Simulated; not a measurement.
# Ba3Ti2O7: the cost of one run

Program: an electronic-structure code. Level of theory: DFT PBE, scalar-relativistic, plane waves, PAW. These are calculated values, not measurements.

## (1) Starting point

The structure is orthorhombic, space group Fmm2 (No. 42). Conventional cell: a = 5.745 Å, b = 21.459 Å, c = 5.767 Å, α = 90.00°, β = 90.00°, γ = 90.00°. Ba (site symmetry m) is surrounded by 9 O at 2.77 to 2.94 Å. Ba (site symmetry mm2) has 12 O at 2.82 to 2.95 Å in its first shell of neighbours. Around Ti (site symmetry m) lie 6 O at 1.90 to 2.18 Å. O (site symmetry m) has 1 Ti at 1.96 Å and 4 Ba at 2.82 to 2.87 Å in its first shell of neighbours. O (site symmetry 1) is surrounded by 2 Ti at 1.90 to 2.18 Å and 3 Ba at 2.77 to 2.84 Å. 

As a file:

```cif
data_structure
_symmetry_space_group_name_H-M 'P 1'
_symmetry_Int_Tables_number 1
_cell_length_a 8.1406
_cell_length_b 9.0878
_cell_length_c 11.1075
_cell_angle_alpha 75.803
_cell_angle_beta 79.483
_cell_angle_gamma 63.608
_cell_volume 711.04
loop_
_atom_site_label
_atom_site_type_symbol
_atom_site_fract_x
_atom_site_fract_y
_atom_site_fract_z
_atom_site_occupancy
Ba1 Ba 0.89545 0.28120 0.36552 1
Ba2 Ba 0.64545 0.78120 0.36552 1
Ba3 Ba 0.39545 0.28119 0.36552 1
Ba4 Ba 0.14545 0.78119 0.36552 1
Ba5 Ba 0.69239 0.87174 0.00000 1
Ba6 Ba 0.94239 0.37174 0.00000 1
Ba7 Ba 0.19239 0.87174 0.00000 1
Ba8 Ba 0.44239 0.37174 0.00000 1
Ba9 Ba 0.73683 0.96395 0.63448 1
Ba10 Ba 0.98683 0.46395 0.63449 1
Ba11 Ba 0.23683 0.96395 0.63448 1
Ba12 Ba 0.48683 0.46395 0.63448 1
Ti1 Ti 0.55412 0.56737 0.18966 1
Ti2 Ti 0.80412 0.06737 0.18966 1
Ti3 Ti 0.05412 0.56737 0.18966 1
Ti4 Ti 0.30412 0.06737 0.18966 1
Ti5 Ti 0.85153 0.16220 0.81034 1
Ti6 Ti 0.60153 0.66220 0.81034 1
Ti7 Ti 0.35153 0.16220 0.81034 1
Ti8 Ti 0.10153 0.66220 0.81034 1
O1 O 0.51275 0.53434 0.37146 1
O2 O 0.76275 0.03434 0.37146 1
O3 O 0.01275 0.53434 0.37146 1
O4 O 0.26275 0.03434 0.37146 1
O5 O 0.78168 0.57912 0.18820 1
O6 O 0.53168 0.07911 0.18820 1
O7 O 0.28168 0.57912 0.18820 1
O8 O 0.03168 0.07912 0.18820 1
O9 O 0.95651 0.92876 0.81180 1
O10 O 0.70650 0.42876 0.81180 1
O11 O 0.45651 0.92876 0.81180 1
O12 O 0.20651 0.42876 0.81180 1
O13 O 0.57873 0.17322 0.81180 1
O14 O 0.82873 0.67322 0.81180 1
O15 O 0.07873 0.17322 0.81180 1
O16 O 0.32873 0.67322 0.81180 1
O17 O 0.65945 0.33466 0.18820 1
O18 O 0.90945 0.83466 0.18820 1
O19 O 0.15945 0.33466 0.18820 1
O20 O 0.40945 0.83466 0.18820 1
O21 O 0.55849 0.62767 0.00000 1
O22 O 0.80849 0.12767 0.00000 1
O23 O 0.05849 0.62767 0.00000 1
O24 O 0.30849 0.12767 0.00000 1
O25 O 0.85562 0.22007 0.62854 1
O26 O 0.60562 0.72007 0.62854 1
O27 O 0.35562 0.22007 0.62854 1
O28 O 0.10562 0.72007 0.62854 1
```

The runs take a perfect supercell of 48 atoms; the defect goes to fractional position (0.513, 0.534, 0.371).

## (2) The perfect supercell

Input file input.yaml:

```yaml
crystal:
  lattice:
    - [5.745428, 0.0, -5.767108]
    - [8.618142, 0.0, 2.883554]
    - [2.872714, -10.729549, 0.0]
  atoms:
    - { symbol: Ba, position: [0.895449, 0.281195, 0.365517] }
    - { symbol: Ba, position: [0.645449, 0.781195, 0.365517] }
    - { symbol: Ba, position: [0.395449, 0.281195, 0.365517] }
    - { symbol: Ba, position: [0.145449, 0.781195, 0.365517] }
    - { symbol: Ba, position: [0.692388, 0.871742, 0.999999] }
    - { symbol: Ba, position: [0.942389, 0.37174, 1.0e-06] }
    - { symbol: Ba, position: [0.192389, 0.87174, 1.0e-06] }
    - { symbol: Ba, position: [0.442389, 0.37174, 1.0e-06] }
    - { symbol: Ba, position: [0.736828, 0.963953, 0.634484] }
    - { symbol: Ba, position: [0.986828, 0.463953, 0.634485] }
    - { symbol: Ba, position: [0.236828, 0.963953, 0.634484] }
    - { symbol: Ba, position: [0.486828, 0.463953, 0.634484] }
    - { symbol: Ti, position: [0.554115, 0.56737, 0.189661] }
    - { symbol: Ti, position: [0.804115, 0.06737, 0.189661] }
    - { symbol: Ti, position: [0.054116, 0.567368, 0.189663] }
    - { symbol: Ti, position: [0.304116, 0.067368, 0.189663] }
    - { symbol: Ti, position: [0.851531, 0.1622, 0.810338] }
    - { symbol: Ti, position: [0.601531, 0.6622, 0.810338] }
    - { symbol: Ti, position: [0.351531, 0.1622, 0.810338] }
    - { symbol: Ti, position: [0.101531, 0.6622, 0.810338] }
    - { symbol: O, position: [0.512754, 0.534344, 0.37146] }
    - { symbol: O, position: [0.762754, 0.034344, 0.37146] }
    - { symbol: O, position: [0.012754, 0.534344, 0.37146] }
    - { symbol: O, position: [0.262754, 0.034344, 0.37146] }
    - { symbol: O, position: [0.781683, 0.579117, 0.1882] }
    - { symbol: O, position: [0.531684, 0.079115, 0.188202] }
    - { symbol: O, position: [0.281683, 0.579117, 0.1882] }
    - { symbol: O, position: [0.031683, 0.079117, 0.1882] }
    - { symbol: O, position: [0.956505, 0.928758, 0.8118] }
    - { symbol: O, position: [0.706505, 0.428758, 0.8118] }
    - { symbol: O, position: [0.456505, 0.928758, 0.8118] }
    - { symbol: O, position: [0.206505, 0.428757, 0.811801] }
    - { symbol: O, position: [0.578734, 0.173216, 0.811799] }
    - { symbol: O, position: [0.828734, 0.673216, 0.8118] }
    - { symbol: O, position: [0.078734, 0.173216, 0.811799] }
    - { symbol: O, position: [0.328734, 0.673216, 0.811799] }
    - { symbol: O, position: [0.659454, 0.334659, 0.1882] }
    - { symbol: O, position: [0.909454, 0.834659, 0.1882] }
    - { symbol: O, position: [0.159454, 0.334659, 0.1882] }
    - { symbol: O, position: [0.409454, 0.834659, 0.1882] }
    - { symbol: O, position: [0.558487, 0.627674, 2.0e-06] }
    - { symbol: O, position: [0.808487, 0.127674, 2.0e-06] }
    - { symbol: O, position: [0.058487, 0.627674, 2.0e-06] }
    - { symbol: O, position: [0.308487, 0.127674, 2.0e-06] }
    - { symbol: O, position: [0.855619, 0.220074, 0.62854] }
    - { symbol: O, position: [0.605619, 0.720074, 0.62854] }
    - { symbol: O, position: [0.355619, 0.220074, 0.62854] }
    - { symbol: O, position: [0.105619, 0.720074, 0.62854] }
basis:
  ecutwfc: 420
  fft_grid_basis: typed
kpoints:
  mp_grid: { grid: [2, 2, 1] }
hamiltonian:
  xc: pbe
  pseudopotentials: { kind: paw }
scf:
  occupations: { method: gaussian, width: 0.05 }
output:
  forces: true
  stress: false
  eigenvalues: true
  bader: false
  write_density: true
  volumetric_format: npy
```

Command:

```sh
> dft run input.yaml --threads 4 --pin off --max-ram 10240MiB --backend cpu --events-out ev --progress --plain --runs-dir out
```

**Question.** How long does this run take on 4 threads of AMD EPYC 9R45 (Zen 5), shared host, and how much memory does it need?

About 7 s, with a peak of 3.3 GiB.
